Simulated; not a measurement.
Crystal: FeB2.

```
Fe B
1.0
     3.04500    0.00000    0.00000
    -1.52250    2.63705    0.00000
     0.00000    0.00000    3.03500
Fe B
1 2
Direct
  0.00000 0.00000 0.00000
  0.66667 0.33333 0.50000
  0.33333 0.66667 0.50000
```

- Program: an electronic-structure code
- Task: relaxation of cell and atoms
- Functional: BLYP
- Dispersion: D4
- Potentials or basis: built-in PAW
- Cutoff: 420 eV (not typed: the program's choice for these potentials)
- k mesh: 10 × 10 × 9
- Occupations: fermi-dirac, width 0.05 eV
- Spin: collinear spin, ferromagnetic start
- Starting moments: [3.0, 0.0, 0.0] μB

At the start: volume 8.12 Å³/atom.

Q: How do energy, volume and symmetry change on relaxing?

A: It ends after 11 steps and the volume is 7.16 Å³/atom (-11.9 %); space group P6/mmm (No. 191, to 0.05 Å); moment 0.72 μB per cell.

Step by step:
| step | energy change (eV) | largest force (eV/Å) | volume (Å³) |
| --- | --- | --- | --- |
| 1 | 0.0000 | 0.0000 | 24.37 |
| 2 | -0.1139 | 0.0000 | 23.35 |
| 3 | -0.1333 | 0.0000 | 20.28 |
| 4 | -0.2181 | 0.0000 | 21.81 |
| 5 | -0.2211 | 0.0000 | 21.64 |
| 6 | -0.2228 | 0.0000 | 21.53 |
| 7 | -0.2237 | 0.0000 | 21.53 |
| 8 | -0.2239 | 0.0000 | 21.50 |
| 9 | -0.2203 | 0.0000 | 21.50 |
| 10 | -0.2203 | 0.0000 | 21.47 |
| 11 | -0.2203 | 0.0000 | 21.47 |

Final structure:
```
CELL_PARAMETERS angstrom
2.94641 0.00000 0.00000
-1.47320 2.55166 0.00000
0.00000 0.00000 2.85590
ATOMIC_POSITIONS crystal
Fe 0.00000 0.00000 0.00000
B 0.66667 0.33333 0.50000
B 0.33333 0.66667 0.50000
```

Caveat: the plane-wave basis is chosen anew once the cell has moved, so the energies of steps on either side of that aren't comparable; the pressure holds a Pulay correction of +0.3 GPa for the finite cutoff; the volume moved by -12 % from the deposited cell, more than functionals usually miss; a cell with one magnetic atom can't hold antiferromagnetic order, which such compounds often take; pairwise dispersion overbinds metals, which lowers pressure and volume; the PAW data sets come from PBE, with cores solved anew for the run's functional, which leaves a small shift of forces and pressure.

The BLYP+D4 cell relaxation behind this (3 atoms in its input) needed 1.9 min of wall time on 2 threads of Intel Xeon at 2.5 GHz (Skylake/Cascade Lake), with a peak memory of 0.48 GiB. Command: `dft run input.yaml --threads 2 --pin off --max-ram 5632MiB --backend cpu --events-out ev --progress --plain --runs-dir out`. The host was shared, and the program was a development build.
